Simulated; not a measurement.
# TiVC2 (R-3m): a series of runs

Runs on TiVC2. Level: PBEsol. Tasks: relaxation of cell and atoms.

Everything below comes from runs of the program. Logs are shortened: lines on timing, memory, paths and dates and some standing lists are left out, and cuts for length are marked.

## (1) Starting point

The structure is trigonal, space group R-3m (No. 166). The conventional cell has a = 2.997 Å, b = 2.997 Å, c = 14.735 Å, α = 90.00°, β = 90.00°, γ = 120.00°. V (site symmetry -3m) has 6 C at 2.10 Å as nearest neighbours. Ti (site symmetry -3m) has 6 C at 2.15 Å as nearest neighbours. C (site symmetry 3m) is surrounded by 3 V at 2.10 Å and 3 Ti at 2.15 Å.

The cell comes from a database or a generator and needn't be the stable form of this composition.

## (2) Relaxation of cell and atoms, PBEsol, collinear spin, ferromagnetic start

input.yaml

```yaml
crystal:
  lattice:
    - [1.498701984, 0.8652759939, 4.9115993454]
    - [-1.498701984, 0.8652759939, 4.9115993454]
    - [0.0, -1.7305519878, 4.9115993454]
  atoms:
    - { symbol: V, position: [0.0, 0.0, 0.0], spin: 2.0 }
    - { symbol: Ti, position: [0.5, 0.5, 0.5], spin: 1.0 }
    - { symbol: C, position: [0.746917, 0.746917, 0.746917] }
    - { symbol: C, position: [0.253083, 0.253083, 0.253083] }
hamiltonian:
  xc: pbesol
  pseudopotentials: { kind: paw }
magnetization:
  spin_polarized: true
kpoints:
  mp_grid: { grid: [10, 10, 10] }
scf:
  occupations: { method: fermi_dirac, width: 0.05 }
output:
  forces: true
  stress: true
  eigenvalues: true
relax:
  f_tol: 0.01
  max_steps: 40
  cell: { stress_tol: 0.05 }
```

Potentials or basis: built-in PAW.

Started as:

```
$ dft run input.yaml --threads 2 --pin off --max-ram 5632MiB --backend cpu --events-out ev --progress --plain --runs-dir out
```

Log:

```text
Warning: RAYON_NUM_THREADS=2 ignored (pool sized by the plan → 2); use --threads N
basis.fft_grid_basis auto: the FFT boxes are laid along the combinations [[1, 0, -1], [0, 1, -1], [0, 0, 1]] of the cell's own vectors, 2.997, 2.997 and 5.208 Å long. The dense box has 24×24×36 points. Along the cell's own vectors, as sized, it would have 36×36×36, 2.25 times as many. Of the 12 symmetry operations that the crystal satisfies within crystal.symmetry.tolerance (time reversal apart; of a slab, those that keep its plane) the dense box along the cell's own vectors carries 12, and the one as laid loses 8 of those. basis.fft_grid_basis: typed keeps the cell's own vectors: state it where this run's energies or levels are differenced outside the engine with another run's, or held beside a run that keeps those vectors.
Engine: dft, aarch64-unknown-linux-gnu
Pseudopotentials: kind: paw
Pseudopotential: V, paw, valence charge 13, recommended cutoff 420 eV (normal), V.paw
Pseudopotential: Ti, paw, valence charge 12, recommended cutoff 420 eV (normal), Ti.paw
Pseudopotential: C, paw, valence charge 4, recommended cutoff 420 eV (normal), C.paw
Functional definition: PBEsol
  exchange = pbesol_x
  correlation = pbesol_c
Crystal: 4 atoms, lattice volume = 38.216 Å³
Basis set: ecut = 420 eV, 707 PW (Γ), FFT grids on a1−a3, a2−a3, a3, exchange–correlation on 48×48×72 points (8 copies of the dense FFT grid, shifted against one another)
Bands: 22, of which v1, the nominal top of the filled ones, is band 17 counted from 1 (16 counted from 0)
Symmetry: 12 space group operations
Space group: R-3m (ITA 166), of the structure as read, at distance tolerance 3.4e-5 Å
Magnetic group: BNS 166.97 (UNI 1327), of the structure as read, at distance tolerance 3.4e-5 Å
k-points: 116 of 1000
Non-local potential: V, projectors of the file, l = 0: 3, l = 1: 2, l = 2: 3, l = 3: 1
Non-local potential: Ti, projectors of the file, l = 0: 3, l = 1: 2, l = 2: 3, l = 3: 1
Non-local potential: C, projectors of the file, l = 0: 2, l = 1: 2, l = 2: 1
PAW form: soft (Blöchl's): semilocal exchange-correlation on the pseudo side does not see the compensation charge
PAW frozen core: V, regenerated for the run's functional, and the local potential with it (the file was generated under x = pbe(κ = 0.804, μ = 0.2195149727645171), c = pbe(β = 0.06672455060314922))
PAW frozen core: Ti, regenerated for the run's functional, and the local potential with it (the file was generated under x = pbe(κ = 0.804, μ = 0.2195149727645171), c = pbe(β = 0.06672455060314922))
PAW frozen core: C, regenerated for the run's functional, and the local potential with it (the file was generated under x = pbe(κ = 0.804, μ = 0.2195149727645171), c = pbe(β = 0.06672455060314922))
PAW one-centre angular grid: V, 590 points (default); XC on 64 Gauss nodes
PAW one-centre angular grid: Ti, 590 points (default); XC on 64 Gauss nodes
PAW one-centre angular grid: C, 110 points (default); XC on 64 Gauss nodes
Initial density: superposition of atomic densities (chi_scale 0.1, normalization cell, long waves kept (reshape's long-wave potential 0.01 eV rms))
Starting moments: Σ|m| = 3 μB on 2 of 4 sites
Initial wavefunctions: pseudopotential atomic-orbital guess
Functional: x = pbesol(κ = 0.804, μ = 0.12345679012345678), c = pbesol(β = 0.046)
SCF iter   1: F=—  HF=-5857.631412 eV  |F-HF|=—  |Δ(HF+E_count)|=         —  Δρ=1.27e-1 (↑1.27e-1 ↓6.24e-2)  dr2=1.13e1  dr2_m=1.41e0  M=0.781 μB ∫|m|=1.204 μB  β_m=0.30  ethr=3.10e-3  ⟨swp⟩=3.8  Hψ=18499  notcnv=0
Mixer restart at iter 1: flushing history
preconditioner: auto → Kerker (q_TF=auto, 2.662 Å⁻¹)  [metal: Δε(μ)=0.006 eV  Ē_g=8.507 eV  σ=0.050 eV  W_gap=0.03  n_scr=16 (ndim 8)  ℏωp=24.8 eV  f_vac=0.000  D(μ)=1.00/eV (n_scr^D=2)]
spin=Collinear: Kerker preconditioning applied to the charge; magnetization (m = ρ↑ − ρ↓) channel mixes plain (no charge-response kernel on spin).
[... 122 lines left out ...]
Absolute magnetization: 0.0000 μB (∫|ρ↑−ρ↓|, with the PAW one-centre terms)
Spin contamination: 0.0000 ħ² per cell (⟨S²⟩ above its minimum at these occupations)
Per-site moments (μB) at R_I (Å): [(1.3478876222538735e-7, 0.8555467794220301), (2.027761673778178e-8, 0.8772777902253003), (-3.96250160538459e-8, 0.8555467794220301), (-3.9625016048769356e-8, 0.8555467794220317)]
Free energy (F): -5855.508447 eV
Harris-Foulkes:  -5855.508447 eV  (|F-HF|=5.46e-12)
Internal energy: -5855.494822 eV  (E = F + TS)
E sigma→0 (E₀):  -5855.501635 eV
Entropy (-TS):   -0.013625 eV (-3.406 meV/atom)
Fermi energy:    16.628736 eV
--- Per-component energies (eV) ---
  E_band       = -211.706188
  E_kinetic    = 791.742865
  E_local      = -1686.595787  (includes V_loc(G=0)·N_el)
  E_nonlocal   = 12.975931
  E_hartree    = 729.060496
  E_xc         = -326.228496
  E_vxc        = -411.248816  (∫ρ·V_xc dr)
  E_paw        = -2296.385298  (= ΣΔE_a)
  E_vpaw       = -376.701736  (= ΣTr[D̂ρ^β])
  E_aug_tail   = 0.000407  (compensation charges beyond the density's cutoff)
  E_ewald      = -3080.396205
  E_core_change = 0.331264  (= ΣΔE_core)
  E_smearing   = -0.013625  (= −TS)
  E_closure    = 0.000000  (closes the sum)
  Σ components = -5855.508447   (vs F -5855.508447, Δ=0.00e0)
--- Forces (eV/Å), atoms counted from 1 ---
  atom   1  V      0.00000000    -0.00000000     0.00000000
  atom   2  Ti     0.00000000     0.00000000    -0.00000000
  atom   3  C      0.00000000    -0.00000000     0.00005573
  atom   4  C     -0.00000000     0.00000000    -0.00005573
  max |Σ_I F_I| component: 1.05e-30 eV/Å
--- Stress (GPa, compression-positive) ---
       -0.000696       0.000000      -0.000000
        0.000000      -0.000696       0.000000
       -0.000000       0.000000      -0.001347
  P = ⅓ Tr σ = -0.0009 GPa (-0.009 kbar)
--- Band table (eV; the first three rows and the last of 232) ---
  k-point 0 ↑: bands = ["-47.9493", "-39.9536", "-21.9273", "-21.7804", "-21.7804", "-16.4400", "-16.1019", "-16.1019", "3.0214", "6.9675", "9.5945", "12.6280", "12.6280", "16.0998", "16.0998", "16.1600", "17.3015", "17.3015", "17.8434", "17.8624", "17.8624", "18.7484"]
  k-point 1 ↑: bands = ["-47.9455", "-39.9465", "-21.9212", "-21.8105", "-21.7873", "-16.4315", "-16.1541", "-16.1133", "3.2452", "6.8566", "9.8583", "12.6262", "12.7321", "15.4411", "15.7599", "15.7666", "16.1974", "17.1329", "18.1108", "18.3098", "18.6404", "19.0015"]
  k-point 2 ↑: bands = ["-47.9356", "-39.9279", "-21.9053", "-21.8885", "-21.8051", "-16.4093", "-16.2889", "-16.1429", "3.8698", "6.6410", "10.5027", "12.5367", "12.9968", "13.7344", "14.7920", "15.0862", "16.2504", "17.3463", "18.2876", "18.4471", "18.8806", "19.7361"]
  k-point 115 ↓: bands = ["-47.9492", "-39.9541", "-21.9180", "-21.7804", "-21.7804", "-16.4602", "-16.1022", "-16.1022", "4.2372", "4.7010", "12.6682", "13.2050", "13.4942", "13.4942", "14.4238", "14.4238", "16.7000", "16.7000", "18.0317", "18.0317", "18.4512", "19.0568"]
--- Relaxed structure (6 steps of the walk, 6 accepted, 2 SCFs on fresh bases) ---
  F+E_penalty+E_count = -5855.50844738 eV   max|allowed force component| = 5.573e-5 eV/Å   (the final SCF, on the basis selected at the relaxed cell)
  cell:  # Å, volume = 37.0471 Å³
    - [1.483029961647116, 0.8562277475732429, 4.86254451932357]
    - [-1.483029961647116, 0.8562277475732429, 4.86254451932357]
    - [-1.3193190951047993e-34, -1.7124554951464859, 4.86254451932357]
  atoms:
    - { symbol: V, position: [3.5438788705518066e-35, -3.048773969163361e-35, -4.951049013884454e-36] }
    - { symbol: Ti, position: [0.4999999999999999, 0.4999999999999999, 0.4999999999999999] }
    - { symbol: C, position: [0.7468801178937511, 0.7468801178937511, 0.7468801178937511] }
    - { symbol: C, position: [0.2531198821062485, 0.2531198821062485, 0.2531198821062485] }
```

It took 56 s on 2 threads of Arm Neoverse V2, shared host; peak memory 0.51 GiB.

Results:

| Item | Value |
| --- | --- |
| Free energy | -5855.5084 eV |
| Relaxed volume | 9.26 Å³/atom |
| Relaxed cell | a = 5.155 Å, b = 5.155 Å, c = 5.155 Å, α = 33.44°, β = 33.44°, γ = 33.44° |
| Space group after relaxing (to 0.05 Å) | R-3m (No. 166) |
| Energy gained by relaxing | 8.1 meV/atom |
| Ionic steps | 8 |
| Pressure after relaxing | 0.0 GPa |
| Band gap on the k mesh | none (metal or under the smearing width) |
| Net moment | 0.00 μB per cell |
| Absolute moment | 0.00 μB per cell |

Step by step:
```
step  energy change (eV)  largest force (eV/Å)  volume (Å³)
   1              0.0000                0.0202        38.22
   2             -0.0329                0.0448        37.27
   3             -0.0345                0.0039        37.04
   4             -0.0345                0.0002        37.05
   5             -0.0345                0.0007        37.06
   6             -0.0325                0.0009        37.06
   7             -0.0325                0.0000        37.05
   8             -0.0325                0.0001        37.05
```

Final structure:
```xyz
4
Lattice="1.4830 0.8562 4.8625 -1.4830 0.8562 4.8625 0.0000 -1.7125 4.8625" Properties=species:S:1:pos:R:3 pbc="T T T"
V     0.0000    0.0000    0.0000
Ti    0.0000    0.0000    7.2938
C     0.0000    0.0000   10.8952
C     0.0000    0.0000    3.6924
```

Caveat: the plane-wave basis is chosen anew once the cell has moved, so the energies of steps on either side of that aren't comparable; the pressure holds a Pulay correction of +0.3 GPa for the finite cutoff; the PAW data sets come from PBE, with cores solved anew for the run's functional, which leaves a small shift of forces and pressure; the starting moments weren't kept.

## (3) Relaxation of cell and atoms, PBEsol, collinear spin, ferromagnetic start, target pressure 2 GPa, at which the enthalpy is minimised

Edit input.yaml of step 2 so:

```diff
@@ -23,2 +23,6 @@
   eigenvalues: true
+  write_density: true
+  write_potential: true
+  elf: true
+  volumetric_format: npy
 relax:
@@ -26,2 +30,2 @@
   max_steps: 40
-  cell: { stress_tol: 0.05 }
+  cell: { stress_tol: 0.05, p_target: 2.0 }
```

Potentials or basis: built-in PAW.

Started as:

```
$ dft run input.yaml --threads 2 --pin off --max-ram 5632MiB --backend cpu --events-out ev --progress --plain --runs-dir out
```

It took 61 s on 2 threads of Arm Neoverse V2, shared host; peak memory 0.52 GiB.

Results (log left out):

| Item | Value |
| --- | --- |
| Free energy | -5855.5070 eV |
| Relaxed volume | 9.20 Å³/atom |
| Relaxed cell | a = 5.144 Å, b = 5.144 Å, c = 5.144 Å, α = 33.44°, β = 33.44°, γ = 33.44° |
| Space group after relaxing (to 0.05 Å) | R-3m (No. 166) |
| Energy change on relaxing (the enthalpy is what falls) | -7.7 meV/atom |
| Ionic steps | 8 |
| Pressure after relaxing | 2.0 GPa |
| Band gap on the k mesh | none (metal or under the smearing width) |
| Net moment | 0.00 μB per cell |
| Absolute moment | 0.00 μB per cell |

The path:
```csv
step,energy change (eV),largest force (eV/Å),volume (Å³)
1,0.0000,0.0202,38.22
2,-0.0344,0.0543,37.05
3,-0.0333,0.0047,36.80
4,-0.0334,0.0003,36.81
5,-0.0335,0.0001,36.81
6,-0.0311,0.0000,36.81
7,-0.0310,0.0000,36.80
8,-0.0310,0.0000,36.80
```

Final structure:
```
V Ti C
1.0
     1.47975    0.85433    4.85188
    -1.47975    0.85433    4.85188
     0.00000   -1.70866    4.85188
V Ti C
1 1 2
Direct
  0.00000 0.00000 0.00000
  0.50000 0.50000 0.50000
  0.74689 0.74689 0.74689
  0.25311 0.25311 0.25311
```

Levels at points of the mesh, in eV from the Fermi level:
Spin up:
| k point | band 14 | band 15 | band 16 | band 17 | band 18 | band 19 | band 20 | band 21 |
| --- | --- | --- | --- | --- | --- | --- | --- | --- |
| (0.00, 0.00, 0.00) | -0.54 | -0.54 | -0.48 | 0.68 | 0.68 | 1.22 | 1.24 | 1.24 |
| (0.00, 0.00, -0.50) | -3.91 | -3.09 | -2.62 | 0.20 | 0.90 | 1.33 | 2.18 | 3.09 |
| (0.00, -0.50, -0.50) | -4.01 | -2.82 | -0.69 | -0.69 | 1.24 | 1.63 | 1.87 | 2.44 |
| (-0.50, -0.50, -0.50) | -3.16 | -2.22 | -2.22 | 0.07 | 0.07 | 1.41 | 1.41 | 1.84 |
Spin down:
```tsv
k point	band 15	band 16	band 17	band 18	band 19	band 20
(0.00, 0.00, 0.00)	-0.54	-0.48	0.68	0.68	1.22	1.24
(0.00, 0.00, -0.50)	-3.09	-2.62	0.20	0.90	1.33	2.18
(0.00, -0.50, -0.50)	-2.82	-0.69	-0.69	1.24	1.63	1.87
(-0.50, -0.50, -0.50)	-2.22	-2.22	0.07	0.07	1.41	1.41
```

Caveat: the plane-wave basis is chosen anew once the cell has moved, so the energies of steps on either side of that aren't comparable; the pressure holds a Pulay correction of +0.3 GPa for the finite cutoff; the PAW data sets come from PBE, with cores solved anew for the run's functional, which leaves a small shift of forces and pressure; the starting moments weren't kept.
